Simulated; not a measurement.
# Re: stress in a strained cell

Re is deformed so: equal xy, yz and zx engineering shear strains of -3 %. What stress and forces result, by PAW?

Computed with an electronic-structure code (DFT PBE, scalar-relativistic, unless a step's input says otherwise).

8 further runs of the same task are left out: 8 that didn't finish.

## (1) Starting point

It takes space group P6_3/mmc (No. 194, hexagonal). Conventional cell: a = 2.603 Å, b = 2.603 Å, c = 4.162 Å, α = 90.00°, β = 90.00°, γ = 120.00°. Around Re (site symmetry -6m2) lie 12 Re at 2.57 to 2.60 Å.

Structure file:

```
Re
1.0
     2.60290    0.00000    0.00000
    -1.30145    2.25418    0.00000
     0.00000    0.00000    4.16200
Re
2
Direct
  0.33333 0.66667 0.25000
  0.66667 0.33333 0.75000
```

Atoms are numbered in the order of the input: Re1, Re2.

## (2) After the deformation

Space group P6_3/mmc before, P-1 after.

## (3) PAW on the default files

input.yaml reads:

```yaml
crystal:
  lattice:
    - [2.6029010724, -0.0390435161, -0.0390435161]
    - [-1.335263213, 2.2737002102, -0.0142909187]
    - [-0.06243, -0.06243, 4.162]
  atoms:
    - { symbol: Re, position: [0.3333333333, 0.6666666667, 0.25] }
    - { symbol: Re, position: [0.6666666667, 0.3333333333, 0.75] }
kpoints:
  mp_grid: { grid: [14, 14, 8] }
scf:
  occupations: { method: fermi_dirac, width: 0.05 }
hamiltonian:
  xc: pbe
  pseudopotentials: { kind: paw }
output:
  forces: true
  stress: true
  eigenvalues: true
  efg: { contact_densities: true }
  write_density: true
  write_potential: true
  elf: true
  volumetric_format: npy
```

On the command line:

```sh
dft run input.yaml --threads 1 --pin off --max-ram 3072MiB --backend cpu --events-out ev --progress --plain --runs-dir out
```

The program printed:

```text
Re: output.efg is read without spin–orbit coupling, which moves field gradients at and beside such atoms by some per cent and up to a factor of two; PAW files take it under magnetization.noncollinear and magnetization.spin_orbit
Engine: dft
Pseudopotentials: kind: paw
Pseudopotential: Re, paw, valence charge 15, recommended cutoff 420 eV (normal)
Functional definition: PBE
  parameter kappa = 0.804
  parameter beta = 0.06672455060314922
  exchange = pbe_x(kappa = kappa, mu = beta*pi^2/3)
  correlation = pbe_c(beta = beta)
Crystal: 2 atoms, lattice volume = 24.403 Å³
Basis set: ecut = 420 eV, 495 PW (Γ), exchange–correlation on 36×36×60 points (8 copies of the dense FFT grid, shifted against one another)
Bands: 19, of which v1, the nominal top of the filled ones, is band 15 counted from 1 (14 counted from 0)
Symmetry: 2 space group operations
Space group: P-1 (ITA 2), of the structure as read, at distance tolerance 2.9e-5 Å
k-points: 788 of 1568
Non-local potential: Re, projectors of the file, l = 0: 3, l = 1: 2, l = 2: 2, l = 3: 1
PAW form: soft (Blöchl's): semilocal exchange-correlation on the pseudo side does not see the compensation charge
PAW one-centre angular grid: Re, 590 points (default); XC on 64 Gauss nodes
Initial density: superposition of atomic densities (neutral atoms: chi_scale 0, normalization atom), corrected by the library's trained network
Initial wavefunctions: pseudopotential atomic-orbital guess
Functional: x = pbe(κ = 0.804, μ = 0.2195149727645171), c = pbe(β = 0.06672455060314922)
SCF iter   1: F=—  HF=-21734.439648 eV  |F-HF|=—  |Δ(HF+E_count)|=         —  Δρ=9.30e-3  dr2=6.22e-3  ethr=1.77e-3  ⟨swp⟩=5.8  Hψ=71126  notcnv=0
preconditioner: auto → none  [metal: Δε(μ)=0.006 eV  Ē_g=7.657 eV  σ=0.050 eV  W_gap=0.03  n_scr=6 (ndim 8)  ℏωp=28.1 eV  f_vac=0.000  D(μ)=1.28/eV (n_scr^D=10)  sad-step TF]
SCF iter   2: F=—  HF=-21734.441199 eV  |F-HF|=—  |Δ(HF+E_count)|=   1.55e-3  Δρ=5.49e-3  dr2=2.30e-3  ethr=2.07e-5  ⟨swp⟩=1.2  Hψ=21529  notcnv=0
SCF iter   3: F=—  HF=-21734.442026 eV  |F-HF|=—  |Δ(HF+E_count)|=   8.27e-4  Δρ=3.95e-4  dr2=2.29e-5  ethr=7.68e-6  ⟨swp⟩=2.0  Hψ=20445  notcnv=0
SCF iter   4: F=—  HF=-21734.442007 eV  |F-HF|=—  |Δ(HF+E_count)|=   1.89e-5  Δρ=1.13e-4  dr2=7.71e-7  ethr=7.64e-8  ⟨swp⟩=2.0  Hψ=25201  notcnv=0
iter 5 did not close the SCF: its close was put off for the readings that it lacked (scf_convergence_deferred on its scf_iter line)
SCF iter   5: F=-21734.442008 eV  HF=-21734.442008 eV  |F-HF|=5.86e-8  |Δ(HF+E_count)|=   7.84e-7  Δρ=1.33e-5  dr2=7.21e-8  ethr=2.57e-9  ⟨swp⟩=2.3  Hψ=20484  notcnv=0
SCF iter   6: F=-21734.442008 eV  HF=-21734.442008 eV  |F-HF|=4.86e-8  |Δ(HF+E_count)|=   1.86e-9  Δρ=8.05e-6  dr2=5.37e-8  ethr=2.40e-10  ⟨swp⟩=5.9  Hψ=90289  notcnv=0
SCF 1 converged in 6 iterations: F = -21734.442008 eV  dr2 = 5.37e-8
SCF converged after 6 iterations
Free energy (F): -21734.442008 eV
Harris-Foulkes:  -21734.442008 eV  (|F-HF|=4.86e-8)
Internal energy: -21734.431185 eV  (E = F + TS)
E sigma→0 (E₀):  -21734.436596 eV
Entropy (-TS):   -0.010823 eV (-5.412 meV/atom)
Fermi energy:    29.700123 eV
--- Per-component energies (eV) ---
  E_band       = 18.509864
  E_kinetic    = 1112.348139
  E_local      = -1204.884665  (includes V_loc(G=0)·N_el)
  E_nonlocal   = 97.076743
  E_hartree    = 462.294884
  E_xc         = -817.507997
  E_vxc        = -620.586480  (∫ρ·V_xc dr)
  E_paw        = -17320.054394  (= ΣΔE_a)
  E_vpaw       = -290.032984  (= ΣTr[D̂ρ^β])
  E_aug_tail   = -0.000135  (compensation charges beyond the density's cutoff)
  E_ewald      = -4063.703760
  E_smearing   = -0.010823  (= −TS)
  E_closure    = 0.000000  (closes the sum)
  Σ components = -21734.442008   (vs F -21734.442008, Δ=0.00e0)
--- Forces (eV/Å), atoms counted from 1 ---
  atom   1  Re     0.35097344     0.00851962     0.07441464
  atom   2  Re    -0.35097344    -0.00851962    -0.07441464
  max |Σ_I F_I| component: 0.00e0 eV/Å
--- Stress (GPa, compression-positive) ---
      112.540911       9.842147       8.469741
        9.842147     113.717663       8.486550
        8.469741       8.486550     120.759123
  P = ⅓ Tr σ = 115.6726 GPa (1156.726 kbar)
--- PAW observables at the nuclei: V_zz in 10²¹ V/m², potentials from the cell's mean, atoms counted from 1 ---
  atom   1  Re V_zz =    -8.050290   η = 0.0569   by run symmetry: allowed
            electrostatic potential = -15152.158319 V   contact ρ = 9543613.269810 e/Å³
  atom   2  Re V_zz =    -8.050290   η = 0.0569   by run symmetry: allowed
            electrostatic potential = -15152.158319 V   contact ρ = 9543613.269810 e/Å³
--- Band table (eV; the first three rows and the last of 788) ---
  k-point 0: bands = ["-50.0389", "-49.7426", "-13.2448", "-11.3230", "-11.2391", "-10.9968", "-10.9540", "-10.8332", "18.6343", "21.5958", "27.0604", "27.6165", "27.9202", "28.2491", "29.0083", "29.6070", "29.9162", "31.1120", "33.7561"]
  k-point 1: bands = ["-50.0278", "-49.7541", "-13.1631", "-11.3116", "-11.2281", "-11.0088", "-11.0058", "-10.8933", "18.8764", "21.6511", "26.9515", "27.3816", "27.8932", "28.0940", "28.8576", "29.9306", "30.2447", "30.4786", "33.8356"]
  k-point 2: bands = ["-49.9962", "-49.7868", "-12.9274", "-11.2873", "-11.2536", "-11.1937", "-11.0410", "-10.9560", "19.5514", "21.7665", "26.7908", "26.9979", "27.6836", "27.7615", "28.4726", "29.0561", "30.7467", "31.0604", "33.9011"]
  k-point 787: bands = ["-49.7460", "-49.7328", "-13.0654", "-13.0534", "-11.5250", "-11.4516", "-11.4253", "-11.4209", "21.8667", "21.8697", "24.3128", "24.3950", "30.2254", "30.2716", "31.0086", "31.1510", "35.0750", "35.0992", "35.8417"]
```

Wall time 17 s (1 thread of Intel Xeon Platinum 8488C (Sapphire Rapids), shared host); peak memory 0.61 GiB.

This run gives: pressure 115.67 GPa; no gap; largest force 0.359 eV/Å; Vzz Re1 -8.05 (η = 0.06) (10²¹ V/m²).

Density in a lattice plane of the grid's cell (edges 2.60 and 4.16 Å, at 0.333 of the third edge), which holds Re.

Ten even steps from ' ' (0.42 e/Å³) to '@' (6.91 e/Å³):
```
                  ..........    
              ..::--======--::..
            ..::++##%%%%##**==::
..          ::==##@@@@@@@@%%++--
..        ..::++%%@@@@@@@@%%**--
..        ..::==##@@@@@@@@%%++::
            ..--++##%%%%##++--..
              ..::========--..  
                ............    
                                
                                
                                
  ........                      
....::::....                    
..::::::::..                    
....::::::..                    
  ........                      
                                
                                
                                
```
Columns run along the first of these edges and rows up along the second, over one cell in 16 and 20 even steps from the bottom left corner. Atoms in the plane (fractional): Re at (0.67, 0.75).

ELF in the same plane.

Ten even steps from '0' (0.24) to '9' (0.73):
```
1222210002232210
0122200257887641
1022112699999974
2011114898657996
2111125996325897
2011114898557996
0122113699999973
0122101367887531
1222211123332110
2211111111111112
1000011222222322
0000001233443321
1122211123333210
2444421012222101
3455431001221001
2455421012222101
1233210113333210
0000001233444321
1000011232222332
2111122100000112
```
Columns run along the first of these edges and rows up along the second, over one cell in 16 and 20 even steps from the bottom left corner. Atoms in the plane (fractional): Re at (0.67, 0.75).

Both are smooth fields of the valence electrons: close to the nuclei they are not physical.

Maxima of ELF outside the ion cores: 0.47 between the atoms, 1.5 Å from Re.

## (4) Stress and forces compared

Stress (GPa, compression positive):

```csv
method,xx,yy,zz,yz,xz,xy
PAW,112.54,113.72,120.76,8.49,8.47,9.84
```

Forces (eV/Å):

| atom | PAW x | PAW y | PAW z |
| --- | --- | --- | --- |
| Re1 | 0.351 | 0.009 | 0.074 |
| Re2 | -0.351 | -0.009 | -0.074 |

| method | pressure (GPa) | largest force (eV/Å) | Vzz Re1 (10²¹ V/m²) | SCF cycles, all passes | time |
| --- | --- | --- | --- | --- | --- |
| PAW | 115.67 | 0.359 | -8.05 | 6 | 17 s |

## (5) Summary of results

| quantity | value |
| --- | --- |
| pressure | PAW 115.67 GPa |
| largest shear or deviatoric stress (PAW) | 9.84 GPa |

The largest part of the stress beyond the pressure is 9.84 GPa in size, in the yx component; the atoms are carried along and not relaxed. No run of the undeformed cell stands beside it, so the pressure holds what the given cell had before the change. Spin-orbit coupling is left out, though the cell holds Re; in elements this heavy it can shift bands and gaps by tenths of an eV.
